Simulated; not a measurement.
# HSBr (triplet): correlated methods under varied settings at distance Br1–H2 along a hydrogen transfer = 1.778 Å

Aim: run HSBr (triplet) at one geometry under a spread of methods and options, and see what each costs and gives.

Computed with an electronic-structure code, Gaussian basis. Level: the settings change from run to run.

10 further runs of the same task are left out: 2 for a mislabelled method, 8 that didn't finish.

## Step 1: What is computed

The geometry derives from fragments relaxed apart (PBE0/def2-TZVP) and kept rigid, so it is no stationary point. A hydrogen atom is moved between rigid fragments. No spin-orbit coupling is included. The filled d shell of Br may be among the frozen orbitals whatever the setting's name suggests; the logs give the count.

3 atoms, charge 0, spin multiplicity 3.

Atoms are counted from 1 here; the program's logs count them from 0.

Bond lengths: Br1–H2 1.778 Å, H2–S3 1.380 Å. Angles: Br1–H2–S3 180.0°.

As a file:

```xyz
3
BrHS
Br    0.0000    0.0000   -1.6453
H     0.0000    0.0000    0.1327
S     0.0000    0.0000    1.5127
```

## Step 2: NEVPT4(SD)(4,4)/STO-3G

File in.yaml:

```yaml
crystal:
  periodic: [false, false, false]
  atoms:
    - {symbol: Br, position_ang: [0.000000, 0.000000, -1.645333]}
    - {symbol: H, position_ang: [0.000000, 0.000000, 0.132667]}
    - {symbol: S, position_ang: [0.000000, 0.000000, 1.512667]}
basis:
  gaussian: {orbitals: STO-3G}
magnetization: {spin_polarized: false, initial_magnetization: 2}
correlation: {method: fic_nevpt4_sd, electrons: outside_noble_gas, active_space: {window: {electrons: 4, orbitals: 4}}}
```

Launch:

```sh
> dft run in.yaml --threads 1 --pin off --events-out ev --progress --plain --max-ram 2393MiB
```

The log of the run:

```text
Functional definition: HF
  name "HF"
  cite "Fock, Z. Phys. 61, 126 (1930) doi:10.1007/BF01340294"
  parent pbe
  exchange = exact_x
  correlation = 0
282 factors; integrals over basis functions are off by at most 1.8e-5 eV
mean field evaluation 1: about -79954.0139 eV, gradient 1.1e1 eV
mean field evaluation 2: about -79954.0324 eV, gradient 1.1e1 eV
mean field evaluation 4: about -79954.4693 eV, gradient 9.1e0 eV
mean field evaluation 8: about -79954.6475 eV, gradient 7.7e0 eV
mean field evaluation 16: about -79955.0743 eV, gradient 1.2e-6 eV
mean field evaluation 32: about -79955.0544 eV, gradient 3.7e-3 eV
mean field evaluation 64: about -79955.1574 eV, gradient 3.1e-5 eV
mean field evaluation 96: about -79955.1308 eV, gradient 1.4e-1 eV
mean field evaluation 128: about -79955.9885 eV, gradient 3.3e-1 eV
mean field evaluation 160: about -79955.9662 eV, gradient 1.2e0 eV
mean field evaluation 192: about -79955.0743 eV, gradient 6.2e-2 eV
mean field -79955.98958140 eV, -2938.3284210002 hartree, gradient 2.3e-6 eV, S^2 2.000000; 19 other end points of the search recorded, 0 dependent functions left out
reference -79955.98958140 eV, -2938.3284210002 hartree; 27, 25 occupied and 1, 3 virtual orbitals, 282 factors
state -79956.64482378 eV, -2938.3525007136 hartree
state -79956.64482378 eV, -2938.3525007136 hartree; corrected -79956.77049934 eV, -2938.3571192051 hartree
Total energy: -79956.77049934 eV, -2938.3571192051 hartree
```

Wall time 2.8 s (1 thread of Arm Neoverse V1, shared host).

From the report: 18 determinants; active occupations 1.97, 1.00, 1.00, 0.03.

## Step 3: HF/STO-3G

File in.yaml:

```yaml
crystal:
  periodic: [false, false, false]
  atoms:
    - {symbol: Br, position_ang: [0.000000, 0.000000, -1.645333]}
    - {symbol: H, position_ang: [0.000000, 0.000000, 0.132667]}
    - {symbol: S, position_ang: [0.000000, 0.000000, 1.512667]}
basis:
  gaussian: {orbitals: STO-3G}
magnetization: {spin_polarized: true, initial_magnetization: 2}
hamiltonian: {xc: hf}
output: {orbitals: {seedname: orbitals}}
```

Same command.

The log of the run:

```text
Functional definition: HF
  name "HF"
  cite "Fock, Z. Phys. 61, 126 (1930) doi:10.1007/BF01340294"
  parent pbe
  exchange = exact_x
  correlation = 0
282 factors; integrals over basis functions are off by at most 1.8e-5 eV
mean field evaluation 1: about -79954.0220 eV, gradient 8.3e0 eV
mean field evaluation 2: about -79954.0404 eV, gradient 8.3e0 eV
mean field evaluation 4: about -79955.1315 eV, gradient 4.3e-1 eV
mean field evaluation 8: about -79955.1400 eV, gradient 1.2e-5 eV
mean field evaluation 16: about -79955.9416 eV, gradient 1.4e0 eV
mean field evaluation 32: about -79955.0515 eV, gradient 2.7e0 eV
mean field evaluation 64: about -79955.5712 eV, gradient 2.5e0 eV
mean field evaluation 96: about -79955.1489 eV, gradient 2.2e-1 eV
mean field -79956.14877456 eV, -2938.3342712408 hartree, gradient 2.0e-6 eV, S^2 2.025549; 8 other end points of the search recorded, 0 dependent functions left out
reference -79956.14877456 eV, -2938.3342712408 hartree; 27, 25 occupied and 1, 3 virtual orbitals, 282 factors
Total energy: -79956.14877456 eV, -2938.3342712408 hartree
```

It took 0.78 s on 1 thread of Arm Neoverse V1, shared host.

From the report: ⟨S²⟩ of the determinant 2.026 (pure triplet: 2.00).

## Step 4: NEVPT2(12,8)/STO-3G

File in.yaml:

```yaml
crystal:
  periodic: [false, false, false]
  atoms:
    - {symbol: Br, position_ang: [0.000000, 0.000000, -1.645333]}
    - {symbol: H, position_ang: [0.000000, 0.000000, 0.132667]}
    - {symbol: S, position_ang: [0.000000, 0.000000, 1.512667]}
basis:
  gaussian: {orbitals: STO-3G}
magnetization: {spin_polarized: false, initial_magnetization: 2}
correlation: {method: sc_nevpt2, electrons: all, active_space: {window: {electrons: 12, orbitals: 8}}}
accuracy: high
scf: {lower_state_search: off}
output: {forces: true}
```

Same command.

The log of the run (excerpt; [...] marks lines left out):

```text
Functional definition: HF
  name "HF"
  cite "Fock, Z. Phys. 61, 126 (1930) doi:10.1007/BF01340294"
  parent pbe
[...]
367 factors; integrals over basis functions are off by at most 1.5e-8 eV
[...]
mean field -79955.07435075 eV, -2938.2947868942 hartree, gradient 2.2e-8 eV, S^2 2.000000; 0 other end points of the search recorded, 0 dependent functions left out
reference -79955.07435075 eV, -2938.2947868942 hartree; 27, 25 occupied and 1, 3 virtual orbitals, 367 factors
state -79956.77353715 eV, -2938.3572308425 hartree
state -79956.77353715 eV, -2938.3572308425 hartree; corrected -79956.78334538 eV, -2938.3575912885 hartree
[...]
Total energy: -79956.78334538 eV, -2938.3575912885 hartree
Atom 0 at     0.000000     0.000000    -1.645333 Å, force     0.000000    -0.000000    -1.017965 eV/Å
Atom 1 at     0.000000     0.000000     0.132667 Å, force    -0.000000    -0.000000    -1.050285 eV/Å
Atom 2 at     0.000000     0.000000     1.512667 Å, force     0.000000     0.000000     2.068250 eV/Å
Dipole moment:    -0.000000    -0.000000     0.109345 e Å
Checks for a lower state left out: stability, starts, cluster_reference, orbital_swaps, neighbouring_geometries, increment
```

Run time: 2.3 s. Hardware: 1 thread of Arm Neoverse V1, shared host.

From the report: 390 determinants; active occupations 2.00, 2.00, 2.00, 2.00, 1.97, 1.00, 1.00, 0.04.

## Step 5: CASSCF(4,5)/cc-pVDZ

File in.yaml:

```yaml
crystal:
  periodic: [false, false, false]
  atoms:
    - {symbol: Br, position_ang: [0.000000, 0.000000, -1.645333]}
    - {symbol: H, position_ang: [0.000000, 0.000000, 0.132667]}
    - {symbol: S, position_ang: [0.000000, 0.000000, 1.512667]}
basis:
  gaussian: {orbitals: cc-pVDZ}
magnetization: {spin_polarized: false, initial_magnetization: 2}
correlation: {active_space: {window: {electrons: 4, orbitals: 5}}}
scf: {lower_state_search: light}
```

Launched as before.

The log of the run (excerpt; [...] marks lines left out):

```text
Functional definition: HF
  name "HF"
  cite "Fock, Z. Phys. 61, 126 (1930) doi:10.1007/BF01340294"
  parent pbe
[...]
557 factors; integrals over basis functions are off by at most 1.9e-3 eV
[...]
mean field -80829.28672740 eV, -2970.4214991735 hartree, gradient 3.4e-6 eV, S^2 2.000000; 16 other end points of the search recorded, 0 dependent functions left out
reference -80829.28672740 eV, -2970.4214991735 hartree; 27, 25 occupied and 23, 25 virtual orbitals, 557 factors
state -80829.96773573 eV, -2970.4465257681 hartree
Total energy: -80829.96773573 eV, -2970.4465257681 hartree
```

Run time: 31 s. Hardware: 1 thread of Arm Neoverse V1, shared host.

From the report: 100 determinants; active occupations 1.97, 1.00, 1.00, 0.03, 0.00.

## Step 6: MP2 on UHF/STO-3G

File in.yaml:

```yaml
crystal:
  periodic: [false, false, false]
  atoms:
    - {symbol: Br, position_ang: [0.000000, 0.000000, -1.645333]}
    - {symbol: H, position_ang: [0.000000, 0.000000, 0.132667]}
    - {symbol: S, position_ang: [0.000000, 0.000000, 1.512667]}
basis:
  gaussian: {orbitals: STO-3G}
magnetization: {spin_polarized: true, initial_magnetization: 2}
correlation: {method: mp2, electrons: outside_noble_gas}
```

Same command.

The log of the run (excerpt; [...] marks lines left out):

```text
Functional definition: HF
  name "HF"
  cite "Fock, Z. Phys. 61, 126 (1930) doi:10.1007/BF01340294"
  parent pbe
[...]
282 factors; integrals over basis functions are off by at most 1.8e-5 eV
[...]
mean field -79956.14877456 eV, -2938.3342712408 hartree, gradient 2.1e-6 eV, S^2 2.025549; 17 other end points of the search recorded, 0 dependent functions left out
19 core orbitals not correlated: weight in the atoms' cores, before any rotation towards them, 1.000 or more for the frozen orbitals, at most 0.000 for the correlated occupied ones
reference -79956.14877456 eV, -2938.3342712408 hartree; 8, 6 occupied and 1, 3 virtual orbitals, 282 factors
second order -0.39524656 eV of doubles, -0.00000000 eV of singles
Total energy: -79956.54402111 eV, -2938.3487962839 hartree
```

Run time: 1.5 s. Hardware: 1 thread of Arm Neoverse V1, shared host.

From the report: ⟨S²⟩ of the determinant 2.026 (pure triplet: 2.00).

## Step 7: CCSD(T) on UHF/6-31G

in.yaml: that of step 6 with these lines changed.

```diff
@@ -7,4 +7,5 @@
 basis:
-  gaussian: {orbitals: STO-3G}
+  gaussian: {orbitals: 6-31G}
 magnetization: {spin_polarized: true, initial_magnetization: 2}
-correlation: {method: mp2, electrons: outside_noble_gas}
+correlation: {method: ccsd_t, electrons: outside_noble_gas, diis_vectors: 2}
+accuracy: high
```

Launched as before.

The log of the run (excerpt; [...] marks lines left out):

```text
Functional definition: HF
  name "HF"
  cite "Fock, Z. Phys. 61, 126 (1930) doi:10.1007/BF01340294"
  parent pbe
[...]
697 factors; integrals over basis functions are off by at most 4.5e-9 eV
[...]
mean field -80819.41654683 eV, -2970.0587767280 hartree, gradient 6.0e-8 eV, S^2 2.030341; 16 other end points of the search recorded, 0 dependent functions left out
determinant -80819.41654683 eV, -2970.0587767280 hartree, with singles and doubles -80821.73108254 eV, -2970.1438343465 hartree
determinant -80818.73919565 eV, -2970.0338845311 hartree, with singles and doubles -80821.09250439 eV, -2970.1203670324 hartree
determinant -80818.65993451 eV, -2970.0309717381 hartree, with singles and doubles -80820.84220947 eV, -2970.1111688637 hartree
determinant -80818.63060979 eV, -2970.0298940746 hartree, with singles and doubles -80821.08557430 eV, -2970.1201123563 hartree
19 core orbitals not correlated: weight in the atoms' cores, before any rotation towards them, 1.000 or more for the frozen orbitals, at most 0.000 for the correlated occupied ones
reference -80819.41654683 eV, -2970.0587767280 hartree; 8, 6 occupied and 17, 19 virtual orbitals, 697 factors
second order -1.86234932 eV of doubles, -0.00000000 eV of singles
cycle   1  -2.32803861 eV  change   -2.0e-1 eV  update   7.5e-3
[...]
cycle  25  -2.33363099 eV  change  -3.4e-10 eV  update   1.3e-9
perturbative correction -0.03160747 eV, -0.0011615532 hartree
Total energy: -80821.78178529 eV, -2970.1456976382 hartree
```

Run time: 24 s. Hardware: 1 thread of Arm Neoverse V1, shared host.

From the report: ⟨S²⟩ of the determinant 2.030 (pure triplet: 2.00); correlation -2.3652 eV; T1 0.013; largest double amplitude 0.07.

## Step 8: NEVPT2(2,8)/6-31G*

File in.yaml:

```yaml
crystal:
  periodic: [false, false, false]
  atoms:
    - {symbol: Br, position_ang: [0.000000, 0.000000, -1.645333]}
    - {symbol: H, position_ang: [0.000000, 0.000000, 0.132667]}
    - {symbol: S, position_ang: [0.000000, 0.000000, 1.512667]}
basis:
  gaussian: {orbitals: "6-31G*"}
magnetization: {spin_polarized: false, initial_magnetization: 2}
correlation: {method: sc_nevpt2, electrons: outside_noble_gas, active_space: {window: {electrons: 2, orbitals: 8}}}
scf: {lower_state_search: light}
```

The command is unchanged.

The log of the run (excerpt; [...] marks lines left out):

```text
Functional definition: HF
  name "HF"
  cite "Fock, Z. Phys. 61, 126 (1930) doi:10.1007/BF01340294"
  parent pbe
[...]
529 factors; integrals over basis functions are off by at most 8.8e-4 eV
[...]
mean field -80820.94728254 eV, -2970.1150302275 hartree, gradient 2.3e-6 eV, S^2 2.000000; 18 other end points of the search recorded, 0 dependent functions left out
reference -80820.94728254 eV, -2970.1150302275 hartree; 27, 25 occupied and 29, 31 virtual orbitals, 529 factors
state -80820.99252966 eV, -2970.1166930288 hartree
state -80820.99252966 eV, -2970.1166930288 hartree; corrected -80826.57423076 eV, -2970.3218167608 hartree
state -80820.49650337 eV, -2970.0984643986 hartree
state -80820.49650337 eV, -2970.0984643986 hartree; corrected -80826.15354369 eV, -2970.3063567960 hartree
state -80820.99252966 eV, -2970.1166930288 hartree; corrected -80826.57423076 eV, -2970.3218167608 hartree
WARN: 2 active orbitals are nearly empty or full. The corrections depend on them more than the energy does, and are more stable in an active space without them
Total energy: -80826.57423076 eV, -2970.3218167608 hartree
```

Wall time 56 s (1 thread of Arm Neoverse V1, shared host).

From the report: 32 determinants; active occupations 1.00, 1.00, 0.00, 0.00, 0.00, 0.00, 0.00, 0.00. The report marks this result as in doubt.

## Step 9: The runs in one table

Where basis and cores are those of an earlier UCCSDT(Q)/cc-pVDZ run (-80836.5946 eV), and the state is the same kind, the miss against it is given. † marks a result that the program doubts.

| level | correlated | functions | energy (eV) | from UCCSDT(Q) (meV) | time |
| --- | --- | --- | --- | --- | --- |
| NEVPT4(SD)(4,4)/STO-3G | outside noble gas | 28 | -79956.7705 |  | 2.8 s |
| HF/STO-3G |  | 28 | -79956.1488 |  | 0.78 s |
| NEVPT2(12,8)/STO-3G | all | 28 | -79956.7833 |  | 2.3 s |
| CASSCF(4,5)/cc-pVDZ |  | 50 | -80829.9677 | 6626.9 | 31 s |
| MP2 on UHF/STO-3G | outside noble gas | 28 | -79956.5440 |  | 1.5 s |
| CCSD(T) on UHF/6-31G | outside noble gas | 44 | -80821.7818 |  | 24 s |
| NEVPT2(2,8)/6-31G* † | outside noble gas | 56 | -80826.5742 |  | 56 s |

## Step 10: What came out

| quantity | value |
| --- | --- |
| runs | 7 |
| quickest | HF/STO-3G, 0.78 s |
| slowest | NEVPT2(2,8)/6-31G* †, 56 s |

In words: Total energies in different bases, with other cores or another treatment of relativity can't be set against each other. NEVPT2(2,8)/6-31G* † took 71 times as long as HF/STO-3G; the jobs differ in more than the method. Hartree-Fock, CASSCF and CASCI lack dynamic correlation by design.
